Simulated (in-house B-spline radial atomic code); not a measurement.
# Np⁹⁺: ionisation energy by several methods

An exercise on one series of results from a longer session: the logs are not shown, and one member is left open.

The numbers are computed with in-house B-spline radial atomic code version 1 (scalar-relativistic (X2C), several functionals, spin-polarised; spherical all-electron atom at the radial basis limit), except any that are marked as measured or tabulated.

## The atom as given

```
element       : neptunium (Z = 93)
charge        : +9
electrons     : 84
configuration : [Xe] 4f14 5d10 5f1 6s2 6p3
nucleus       : Fermi, rms radius 5.744 fm
```

Outer shells as boxes (Hund's rule):

[Xe] 4f14 5d10 5f1 6s2 6p3
```
[Xe] core
4f [↑↓][↑↓][↑↓][↑↓][↑↓][↑↓][↑↓]
5d [↑↓][↑↓][↑↓][↑↓][↑↓]
5f [↑ ][  ][  ][  ][  ][  ][  ]
6s [↑↓]
6p [↑ ][↑ ][↑ ]
```

Where spins are not typed, each open shell is filled with up spins first.

Set-up of the first run:

Settings, as recorded:

```ini
Z = 93
electrons = 84.0
configuration = [Xe] 4f14 5d10 5f1 6s2 6p3
hamiltonian = x2c
method = scan,scan
spin_polarised = True
nucleus = fermi
rms_radius = 5.743554869145866
mass_number = 237
atomic_mass = 237.04817164
speed_of_light = 137.035999084
```

Steps of the session up to this table: SCAN, a meta-GGA; TPSS, a meta-GGA; M06-L, a meta-GGA; AM05, a GGA; LDA (VWN5); LDA (PW92).

One table of the session follows, with a row left open; its other results are not shown here.

| method | ΔSCF (eV) |
| --- | --- |
| LDA (VWN5) | 139.65 |
| LDA (PW92) | 139.64 |
| AM05 | ? |
| SCAN | 140.08 |
| TPSS | 139.40 |
| M06-L | 138.71 |

Estimate the missing values for AM05.

**Answer.** ΔSCF (eV): 139.51. In the column «ΔSCF (eV)» it lies between TPSS (139.40) and LDA (PW92) (139.64).

Timing: 6 timed runs behind this needed 0.35 to 3.9 s of wall time each (median 0.55 s), on one thread (processor not recorded).
